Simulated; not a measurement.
# InP3: a frozen normal mode

This session takes InP3 and sets out to freeze in mode 4 at growing amplitude.

Computed with an electronic-structure code (DFT r2SCAN, scalar-relativistic, plane waves, PAW, unless a step's input says otherwise).

2 further runs of the same task are left out: 2 set aside as unsound or not needed. Runs told in other sessions of the task aren't counted.

### Step 1. The system as given

Symmetry: R-3m, No. 166, trigonal system. The conventional cell has a = 7.483 Å, b = 7.483 Å, c = 10.108 Å, α = 90.00°, β = 90.00°, γ = 120.00°. In (site symmetry 3m) has 6 P at 2.66 to 2.92 Å in its first shell of neighbours. P (site symmetry m) is surrounded by 2 P at 2.21 Å and 2 In at 2.66 to 2.92 Å.

As a file:

```cif
data_structure
_symmetry_space_group_name_H-M 'P 1'
_symmetry_Int_Tables_number 1
_cell_length_a 5.4788
_cell_length_b 5.4788
_cell_length_c 5.4788
_cell_angle_alpha 86.143
_cell_angle_beta 86.143
_cell_angle_gamma 86.143
_cell_volume 163.39
loop_
_atom_site_label
_atom_site_type_symbol
_atom_site_fract_x
_atom_site_fract_y
_atom_site_fract_z
_atom_site_occupancy
In1 In 0.27025 0.27025 0.27025 1
In2 In 0.72975 0.72975 0.72975 1
P1 P 0.79829 0.24470 0.79829 1
P2 P 0.79829 0.79829 0.24470 1
P3 P 0.24470 0.79829 0.79829 1
P4 P 0.20171 0.75530 0.20171 1
P5 P 0.75530 0.20171 0.20171 1
P6 P 0.20171 0.20171 0.75530 1
```

It is the result of an earlier relaxation at this level (volume 20.42 Å³/atom; gap on the mesh: none (metal)).

### Step 2. Zero of energy

Reference values: F = -15779.7876 eV; pressure -0.01 GPa; largest force 0.010 eV/Å; gap on the mesh none (metal). It was computed beforehand with the settings of the runs below.

### Step 3. The scan: a frozen normal mode

Mode 4 of the phonon run on this cell, counted from the lowest, is frozen in: each atom moves by x times its row below, so x is the largest displacement.

```
atom      ux      uy      uz
 In1   0.000  -1.000   0.000
 In2   0.000   1.000   0.000
  P3  -0.203   0.062   0.121
  P4   0.000   0.414  -0.241
  P5   0.203   0.062   0.121
  P6   0.203  -0.062  -0.121
  P7  -0.203  -0.062  -0.121
  P8   0.000  -0.414   0.241
```

### Step 4. Point x = -0.200 Å

Input file input.yaml:

```yaml
crystal:
  lattice:
    - [3.7414989631, 2.1601554335, 3.3692519481]
    - [-3.7414989631, 2.1601554335, 3.3692519481]
    - [0.0, -4.320310867, 3.3692519481]
  atoms:
    - { symbol: In, position: [0.2856829935, 0.2856829935, 0.2393900284] }
    - { symbol: In, position: [0.7143170065, 0.7143170065, 0.7606099716] }
    - { symbol: P, position: [0.8003628447, 0.2359267615, 0.7978213999] }
    - { symbol: P, position: [0.7966839054, 0.7966839054, 0.2622395268] }
    - { symbol: P, position: [0.2359267615, 0.8003628447, 0.7978213999] }
    - { symbol: P, position: [0.1996371553, 0.7640732385, 0.2021786001] }
    - { symbol: P, position: [0.7640732385, 0.1996371553, 0.2021786001] }
    - { symbol: P, position: [0.2033160946, 0.2033160946, 0.7377604732] }
basis:
  ecutwfc: 500
kpoints:
  mp_grid: { grid: [6, 6, 6] }
hamiltonian:
  xc: r2scan
scf:
  occupations: { method: gaussian, width: 0.15 }
output:
  forces: true
  stress: true
  eigenvalues: true
  write_density: true
  write_potential: true
  elf: true
  volumetric_format: npy
```

Command:

```bash
> dft run input.yaml --threads 2 --pin off --max-ram 5120MiB --backend cpu --events-out ev --progress --plain --runs-dir out
```

Log, shortened:

```text
Warning: RAYON_NUM_THREADS=2 ignored (pool sized by the plan → 2); use --threads N
[...]
Pseudopotentials: kind: paw
Pseudopotential: In, paw, valence charge 13, recommended cutoff 500 eV (meta_gga), In.paw
Pseudopotential: P, paw, valence charge 5, recommended cutoff 500 eV (meta_gga), P.paw
Functional definition: r2SCAN
[...]
Crystal: 8 atoms, lattice volume = 163.386 Å³
Basis set: ecut = 500 eV, 4123 PW (Γ), exchange–correlation on 160×160×160 points (64 copies of the dense FFT grid, shifted against one another)
Bands: 36, of which v1, the nominal top of the filled ones, is band 28 counted from 1 (27 counted from 0)
Symmetry: 4 space group operations
Space group: C2/m (ITA 12), of the structure as read, at distance tolerance 5.5e-5 Å
k-points: 68 of 216
[...]
SCF iter   1: F=—  HF=-15779.614145 eV  |F-HF|=—  |Δ(HF+E_count)|=         —  Δρ=6.67e-3  dr2=4.82e-2  dr2_τ=5.04e-2  ethr=1.77e-3  ⟨swp⟩=9.1  Hψ=13439  notcnv=0
[...]
SCF iter   7: F=-15779.686090 eV  HF=-15779.686090 eV  |F-HF|=1.97e-8  |Δ(HF+E_count)|=   1.39e-9  Δρ=4.68e-6  dr2=8.68e-8  dr2_τ=2.48e-9  ethr=1.79e-10  ⟨swp⟩=18.0  Hψ=21440  notcnv=0
[...]
SCF converged after 7 iterations
Free energy (F): -15779.686090 eV
[...]
E sigma→0 (E₀):  -15779.678743 eV
Entropy (-TS):   -0.014694 eV (-1.837 meV/atom)
Fermi energy:    7.925674 eV
[...]
--- Forces (eV/Å), atoms counted from 1 ---
  atom   1  In     0.00000000    -0.42314874    -0.03906336
  atom   2  In     0.00000000     0.42314874     0.03906336
  atom   3  P     -0.01752674     0.02634807     0.03991089
  atom   4  P      0.00000000     0.10513958    -0.03548579
  atom   5  P      0.01752674     0.02634807     0.03991089
  atom   6  P      0.01752674    -0.02634807    -0.03991089
  atom   7  P     -0.01752674    -0.02634807    -0.03991089
  atom   8  P      0.00000000    -0.10513958     0.03548579
[...]
--- Stress (GPa, compression-positive) ---
        1.116699       0.000000       0.000000
        0.000000      -0.957137       0.534476
        0.000000       0.534477      -0.128130
  P = ⅓ Tr σ = 0.0105 GPa (0.105 kbar)
--- Band table (eV; the first three rows and the last of 68) ---
[...]
```

Run time: 38 s. Hardware: 2 threads of Arm Neoverse V1, shared host; peak memory 0.86 GiB.

The maps below are laid out on this run's own conventional cell (a, b, c = 8.005, 7.483, 5.479 Å).

Density in a lattice plane of the grid's cell (edges 8.00 and 5.48 Å, at 0.000 of the third edge), which holds In and P.

Values in e/Å³, 8 rows by 12 columns:
```
0.12 0.09 0.25 2.10 2.16 0.25 0.05 0.05 0.21 0.65 0.58 0.30
0.15 0.12 0.65 9.40 7.21 0.41 0.06 0.06 0.38 0.40 0.21 0.49
0.07 0.07 0.27 1.59 0.99 0.13 0.03 0.05 0.29 0.77 0.62 0.24
0.03 0.07 0.23 0.34 0.17 0.04 0.02 0.04 0.17 0.34 0.23 0.07
0.07 0.24 0.62 0.77 0.29 0.05 0.03 0.13 0.99 1.59 0.27 0.07
0.15 0.49 0.21 0.40 0.38 0.06 0.06 0.41 7.21 9.40 0.65 0.12
0.12 0.30 0.58 0.65 0.21 0.05 0.05 0.25 2.16 2.10 0.25 0.09
0.07 0.09 0.18 0.25 0.17 0.07 0.04 0.07 0.17 0.25 0.18 0.09
```
Columns run along the first of these edges and rows up along the second, over one cell in 12 and 8 even steps from the bottom left corner. Atoms in the plane (fractional): In at (0.29, 0.76), In at (0.71, 0.24), P at (0.80, 0.74), P at (0.20, 0.26).

ELF in the same plane.

Ten even steps from ' ' (0.00) to '@' (0.94):
```
      ......::::::::....      ::++%%@@@@##++::..
..    ....::..  ..::::..      ==%%@@@@%%****++--
........::..      ::::..    ..**@@@@++    ==**--
........::..      ::::..    ..**@@%%..    ==++--
    ....::::::..::::....    ..**@@@@@@**++**==::
      ::::::::::......      ..==%%@@@@@@%%**--..
    ..==**####++==::          ::==++####**==..  
  ..--**%%@@@@@@%%==..      ......::::::::::    
  ::==**++**@@@@@@**..    ....::::..::::::....  
..--++==    ..%%@@**..    ..::::      ..::......
..--**==    ++@@@@**..    ..::::      ..::......
..--++****%%@@@@%%==      ..::::..  ..::....    
  ..::++##@@@@%%++::      ....::::::::......    
      ..--====::::....      ....::::====--..    
```
Columns run along the first of these edges and rows up along the second, over one cell in 24 and 14 even steps from the bottom left corner. Atoms in the plane (fractional): In at (0.29, 0.76), In at (0.71, 0.24), P at (0.80, 0.74), P at (0.20, 0.26).

Both are smooth fields of the valence electrons: close to the nuclei they are not physical.

Outside the cores ELF peaks at 0.95 beside P, off the lines to its neighbours, 0.9 Å from P; 0.94 on the P–In line, 1.0 Å from P; 0.94 in the shell around P, 0.9 Å from P.

### Step 5. Point x = 0.150 Å

Input file input.yaml:

```yaml
crystal:
  lattice:
    - [3.7414989631, 2.1601554335, 3.3692519481]
    - [-3.7414989631, 2.1601554335, 3.3692519481]
    - [0.0, -4.320310867, 3.3692519481]
  atoms:
    - { symbol: In, position: [0.2586787638, 0.2586787638, 0.2933984876] }
    - { symbol: In, position: [0.7413212362, 0.7413212362, 0.7066015124] }
    - { symbol: P, position: [0.7967342873, 0.2512758746, 0.7986403709] }
    - { symbol: P, position: [0.7994934917, 0.7994934917, 0.2315413007] }
    - { symbol: P, position: [0.2512758746, 0.7967342873, 0.7986403709] }
    - { symbol: P, position: [0.2032657127, 0.7487241254, 0.2013596291] }
    - { symbol: P, position: [0.7487241254, 0.2032657127, 0.2013596291] }
    - { symbol: P, position: [0.2005065083, 0.2005065083, 0.7684586993] }
basis:
  ecutwfc: 500
kpoints:
  mp_grid: { grid: [6, 6, 6] }
hamiltonian:
  xc: r2scan
scf:
  occupations: { method: gaussian, width: 0.15 }
output:
  forces: true
  stress: true
  eigenvalues: true
```

Command:

```bash
> dft run input.yaml --threads 2 --pin off --max-ram 5120MiB --backend cpu --events-out ev --progress --plain --runs-dir out
```

Log, shortened:

```text
[...]
SCF converged after 7 iterations
Free energy (F): -15779.724492 eV
[...]
E sigma→0 (E₀):  -15779.717123 eV
Entropy (-TS):   -0.014737 eV (-1.842 meV/atom)
Fermi energy:    7.924670 eV
[...]
--- Forces (eV/Å), atoms counted from 1 ---
  atom   1  In     0.00000000     0.41120787    -0.02559118
  atom   2  In     0.00000000    -0.41120787     0.02559118
  atom   3  P      0.02698841     0.00223003     0.00399392
  atom   4  P      0.00000000    -0.01055161     0.02178949
  atom   5  P     -0.02698841     0.00223003     0.00399392
  atom   6  P     -0.02698841    -0.00223003    -0.00399392
  atom   7  P      0.02698841    -0.00223003    -0.00399392
  atom   8  P      0.00000000     0.01055161    -0.02178949
[...]
--- Stress (GPa, compression-positive) ---
       -0.966640       0.000000       0.000000
        0.000000       1.076792      -0.609468
        0.000000      -0.609468      -0.074376
  P = ⅓ Tr σ = 0.0119 GPa (0.119 kbar)
--- Band table (eV; the first three rows and the last of 68) ---
[...]
```

Run time: 29 s. Hardware: 2 threads of Arm Neoverse V1, shared host; peak memory 0.87 GiB.

### Step 6. x = -0.100 Å

Input file input.yaml:

```yaml
crystal:
  lattice:
    - [3.7414989631, 2.1601554335, 3.3692519481]
    - [-3.7414989631, 2.1601554335, 3.3692519481]
    - [0.0, -4.320310867, 3.3692519481]
  atoms:
    - { symbol: In, position: [0.2779674993, 0.2779674993, 0.2548210167] }
    - { symbol: In, position: [0.7220325007, 0.7220325007, 0.7451789833] }
    - { symbol: P, position: [0.799326114, 0.2403122224, 0.7980553916] }
    - { symbol: P, position: [0.7974866443, 0.7974866443, 0.2534686051] }
    - { symbol: P, position: [0.2403122224, 0.799326114, 0.7980553916] }
    - { symbol: P, position: [0.200673886, 0.7596877776, 0.2019446084] }
    - { symbol: P, position: [0.7596877776, 0.200673886, 0.2019446084] }
    - { symbol: P, position: [0.2025133557, 0.2025133557, 0.7465313949] }
basis:
  ecutwfc: 500
kpoints:
  mp_grid: { grid: [6, 6, 6] }
hamiltonian:
  xc: r2scan
scf:
  occupations: { method: gaussian, width: 0.15 }
output:
  forces: true
  stress: true
  eigenvalues: true
```

Command:

```bash
> dft run input.yaml --threads 2 --pin off --max-ram 5120MiB --backend cpu --events-out ev --progress --plain --runs-dir out
```

Log, shortened:

```text
[...]
SCF converged after 7 iterations
Free energy (F): -15779.761551 eV
[...]
E sigma→0 (E₀):  -15779.754157 eV
Entropy (-TS):   -0.014789 eV (-1.849 meV/atom)
Fermi energy:    7.921839 eV
[...]
--- Forces (eV/Å), atoms counted from 1 ---
  atom   1  In     0.00000000    -0.22717703    -0.00480424
  atom   2  In     0.00000000     0.22717703     0.00480424
  atom   3  P     -0.01097771     0.00859020     0.02112943
  atom   4  P      0.00000000     0.04024849    -0.00996684
  atom   5  P      0.01097771     0.00859020     0.02112943
  atom   6  P      0.01097771    -0.00859020    -0.02112943
  atom   7  P     -0.01097771    -0.00859020    -0.02112943
  atom   8  P      0.00000000    -0.04024849     0.00996684
[...]
--- Stress (GPa, compression-positive) ---
        0.590817       0.000000       0.000000
        0.000000      -0.551802       0.308972
        0.000000       0.308972      -0.054402
  P = ⅓ Tr σ = -0.0051 GPa (-0.051 kbar)
--- Band table (eV; the first three rows and the last of 68) ---
[...]
```

It took 30 s on 2 threads of Arm Neoverse V1, shared host; peak memory 0.87 GiB.

### Step 7. At x = 0.050 Å

Input file input.yaml:

```yaml
crystal:
  lattice:
    - [3.7414989631, 2.1601554335, 3.3692519481]
    - [-3.7414989631, 2.1601554335, 3.3692519481]
    - [0.0, -4.320310867, 3.3692519481]
  atoms:
    - { symbol: In, position: [0.266394258, 0.266394258, 0.2779674993] }
    - { symbol: In, position: [0.733605742, 0.733605742, 0.7220325007] }
    - { symbol: P, position: [0.797771018, 0.2468904137, 0.7984063792] }
    - { symbol: P, position: [0.7986907528, 0.7986907528, 0.2403122224] }
    - { symbol: P, position: [0.2468904137, 0.797771018, 0.7984063792] }
    - { symbol: P, position: [0.202228982, 0.7531095863, 0.2015936208] }
    - { symbol: P, position: [0.7531095863, 0.202228982, 0.2015936208] }
    - { symbol: P, position: [0.2013092472, 0.2013092472, 0.7596877776] }
basis:
  ecutwfc: 500
kpoints:
  mp_grid: { grid: [6, 6, 6] }
hamiltonian:
  xc: r2scan
scf:
  occupations: { method: gaussian, width: 0.15 }
output:
  forces: true
  stress: true
  eigenvalues: true
```

Command:

```bash
> dft run input.yaml --threads 2 --pin off --max-ram 5120MiB --backend cpu --events-out ev --progress --plain --runs-dir out
```

Log, shortened:

```text
Warning: RAYON_NUM_THREADS=2 ignored (pool sized by the plan → 2); use --threads N
[...]
[... 4 set-up lines as earlier in the session ...]
[...]
Crystal: 8 atoms, lattice volume = 163.386 Å³
Basis set: ecut = 500 eV, 4123 PW (Γ), exchange–correlation on 160×160×160 points (64 copies of the dense FFT grid, shifted against one another)
Bands: 36, of which v1, the nominal top of the filled ones, is band 28 counted from 1 (27 counted from 0)
[... 2 set-up lines as earlier in the session ...]
k-points: 68 of 216
[...]
SCF converged after 7 iterations
Free energy (F): -15779.780792 eV
[...]
E sigma→0 (E₀):  -15779.773387 eV
Entropy (-TS):   -0.014810 eV (-1.851 meV/atom)
Fermi energy:    7.920764 eV
[...]
--- Forces (eV/Å), atoms counted from 1 ---
  atom   1  In     0.00000000     0.12711994     0.00431304
  atom   2  In     0.00000000    -0.12711994    -0.00431304
  atom   3  P      0.00731082    -0.00102938     0.00661112
  atom   4  P      0.00000000    -0.01053044     0.01666229
  atom   5  P     -0.00731082    -0.00102938     0.00661112
  atom   6  P     -0.00731082     0.00102938    -0.00661112
  atom   7  P      0.00731082     0.00102938    -0.00661112
  atom   8  P      0.00000000     0.01053044    -0.01666229
[...]
--- Stress (GPa, compression-positive) ---
       -0.316813       0.000000       0.000000
        0.000000       0.324347      -0.184843
        0.000000      -0.184842      -0.036222
  P = ⅓ Tr σ = -0.0096 GPa (-0.096 kbar)
--- Band table (eV; the first three rows and the last of 68) ---
[...]
```

Run time: 29 s. Hardware: 2 threads of Arm Neoverse V1, shared host; peak memory 0.87 GiB.

### Step 8. x = 0.200 Å

Input file input.yaml:

```yaml
crystal:
  lattice:
    - [3.7414989631, 2.1601554335, 3.3692519481]
    - [-3.7414989631, 2.1601554335, 3.3692519481]
    - [0.0, -4.320310867, 3.3692519481]
  atoms:
    - { symbol: In, position: [0.2548210167, 0.2548210167, 0.3011139818] }
    - { symbol: In, position: [0.7451789833, 0.7451789833, 0.6988860182] }
    - { symbol: P, position: [0.7962159219, 0.2534686051, 0.7987573667] }
    - { symbol: P, position: [0.7998948612, 0.7998948612, 0.2271558398] }
    - { symbol: P, position: [0.2534686051, 0.7962159219, 0.7987573667] }
    - { symbol: P, position: [0.2037840781, 0.7465313949, 0.2012426333] }
    - { symbol: P, position: [0.7465313949, 0.2037840781, 0.2012426333] }
    - { symbol: P, position: [0.2001051388, 0.2001051388, 0.7728441602] }
basis:
  ecutwfc: 500
kpoints:
  mp_grid: { grid: [6, 6, 6] }
hamiltonian:
  xc: r2scan
scf:
  occupations: { method: gaussian, width: 0.15 }
output:
  forces: true
  stress: true
  eigenvalues: true
  write_density: true
  write_potential: true
  elf: true
  volumetric_format: npy
```

Command:

```bash
> dft run input.yaml --threads 2 --pin off --max-ram 5120MiB --backend cpu --events-out ev --progress --plain --runs-dir out
```

Log, shortened:

```text
[...]
SCF converged after 7 iterations
Free energy (F): -15779.673639 eV
[...]
E sigma→0 (E₀):  -15779.666307 eV
Entropy (-TS):   -0.014665 eV (-1.833 meV/atom)
Fermi energy:    7.928384 eV
[...]
--- Forces (eV/Å), atoms counted from 1 ---
  atom   1  In     0.00000000     0.56901401    -0.05321523
  atom   2  In     0.00000000    -0.56901401     0.05321523
  atom   3  P      0.03946356     0.00619362     0.00432989
  atom   4  P      0.00000000     0.00018359     0.01916748
  atom   5  P     -0.03946356     0.00619362     0.00432989
  atom   6  P     -0.03946356    -0.00619362    -0.00432989
  atom   7  P      0.03946356    -0.00619362    -0.00432989
  atom   8  P      0.00000000    -0.00018359    -0.01916748
[...]
--- Stress (GPa, compression-positive) ---
       -1.295494       0.000000       0.000000
        0.000000       1.501269      -0.845737
        0.000000      -0.845737      -0.103406
  P = ⅓ Tr σ = 0.0341 GPa (0.341 kbar)
--- Band table (eV; the first three rows and the last of 68) ---
[...]
```

It took 39 s on 2 threads of Arm Neoverse V1, shared host; peak memory 0.86 GiB.

Axes a, b and c in the maps are those of this run's conventional cell (a, b, c = 8.005, 7.483, 5.479 Å).

Density in a lattice plane of the grid's cell (edges 8.00 and 5.48 Å, at 0.000 of the third edge), which holds In and P.

Ten even steps from '0' (0.02 e/Å³) to '9' (12.63 e/Å³):
```
000000000000000000000000
000000000000000000000000
000002431000000000000000
000015972000000000000000
000014741000000000000000
000001110000000000000000
000000000000000000000000
000000000000000001110000
000000000000000014741000
000000000000000027951000
000000000000000013420000
000000000000000000000000
000000000000000000000000
000000000000000000000000
```
Columns run along the first of these edges and rows up along the second, over one cell in 24 and 14 even steps from the bottom left corner. Atoms in the plane (fractional): In at (0.25, 0.70), In at (0.75, 0.30), P at (0.80, 0.77), P at (0.20, 0.23).

ELF in the same plane.

Ten even steps from '0' (0.00) to '9' (0.94):
```
000122211100000279998642
100112222110000599943663
111121002211001699300464
111220001211001699501553
001220002210001589998641
001222222110000368888520
001332222100000122223310
002588886300001122222210
014689998510001220002210
135510599610011210002211
146400399610011220012111
136634999500001122221100
024689997200000111222100
001367752100000125776310
```
Columns run along the first of these edges and rows up along the second, over one cell in 24 and 14 even steps from the bottom left corner. Atoms in the plane (fractional): In at (0.25, 0.70), In at (0.75, 0.30), P at (0.80, 0.77), P at (0.20, 0.23).

Both are smooth fields of the valence electrons: close to the nuclei they are not physical.

The highest ELF values outside the cores: 0.95 beside P, off the lines to its neighbours, 0.9 Å from P; 0.94 in the shell around P, 0.9 Å from P; 0.90 on the P–P line, 1.1 Å from P.

### Step 9. Point x = -0.150 Å

Input file input.yaml:

```yaml
crystal:
  lattice:
    - [3.7414989631, 2.1601554335, 3.3692519481]
    - [-3.7414989631, 2.1601554335, 3.3692519481]
    - [0.0, -4.320310867, 3.3692519481]
  atoms:
    - { symbol: In, position: [0.2818252464, 0.2818252464, 0.2471055226] }
    - { symbol: In, position: [0.7181747536, 0.7181747536, 0.7528944774] }
    - { symbol: P, position: [0.7998444793, 0.238119492, 0.7979383957] }
    - { symbol: P, position: [0.7970852749, 0.7970852749, 0.2578540659] }
    - { symbol: P, position: [0.238119492, 0.7998444793, 0.7979383957] }
    - { symbol: P, position: [0.2001555207, 0.761880508, 0.2020616043] }
    - { symbol: P, position: [0.761880508, 0.2001555207, 0.2020616043] }
    - { symbol: P, position: [0.2029147251, 0.2029147251, 0.7421459341] }
basis:
  ecutwfc: 500
kpoints:
  mp_grid: { grid: [6, 6, 6] }
hamiltonian:
  xc: r2scan
scf:
  occupations: { method: gaussian, width: 0.15 }
output:
  forces: true
  stress: true
  eigenvalues: true
```

Command:

```bash
> dft run input.yaml --threads 2 --pin off --max-ram 5120MiB --backend cpu --events-out ev --progress --plain --runs-dir out
```

Log, shortened:

```text
Warning: RAYON_NUM_THREADS=2 ignored (pool sized by the plan → 2); use --threads N
[...]
[... 4 set-up lines as earlier in the session ...]
[...]
Crystal: 8 atoms, lattice volume = 163.386 Å³
Basis set: ecut = 500 eV, 4123 PW (Γ), exchange–correlation on 160×160×160 points (64 copies of the dense FFT grid, shifted against one another)
Bands: 36, of which v1, the nominal top of the filled ones, is band 28 counted from 1 (27 counted from 0)
[... 2 set-up lines as earlier in the session ...]
k-points: 68 of 216
[...]
SCF converged after 7 iterations
Free energy (F): -15779.729776 eV
[...]
E sigma→0 (E₀):  -15779.722401 eV
Entropy (-TS):   -0.014750 eV (-1.844 meV/atom)
Fermi energy:    7.923538 eV
[...]
--- Forces (eV/Å), atoms counted from 1 ---
  atom   1  In     0.00000000    -0.32863889    -0.01955107
  atom   2  In     0.00000000     0.32863889     0.01955107
  atom   3  P     -0.01471379     0.01626206     0.02949091
  atom   4  P      0.00000000     0.06977067    -0.02219918
  atom   5  P      0.01471379     0.01626206     0.02949091
  atom   6  P      0.01471379    -0.01626206    -0.02949091
  atom   7  P     -0.01471379    -0.01626206    -0.02949091
  atom   8  P      0.00000000    -0.06977067     0.02219918
[...]
--- Stress (GPa, compression-positive) ---
        0.863424       0.000000       0.000000
        0.000000      -0.772999       0.432119
        0.000000       0.432119      -0.084841
  P = ⅓ Tr σ = 0.0019 GPa (0.019 kbar)
--- Band table (eV; the first three rows and the last of 68) ---
[...]
```

It took 30 s on 2 threads of Arm Neoverse V1, shared host; peak memory 0.87 GiB.

(Part 1 of 2 ends here.)
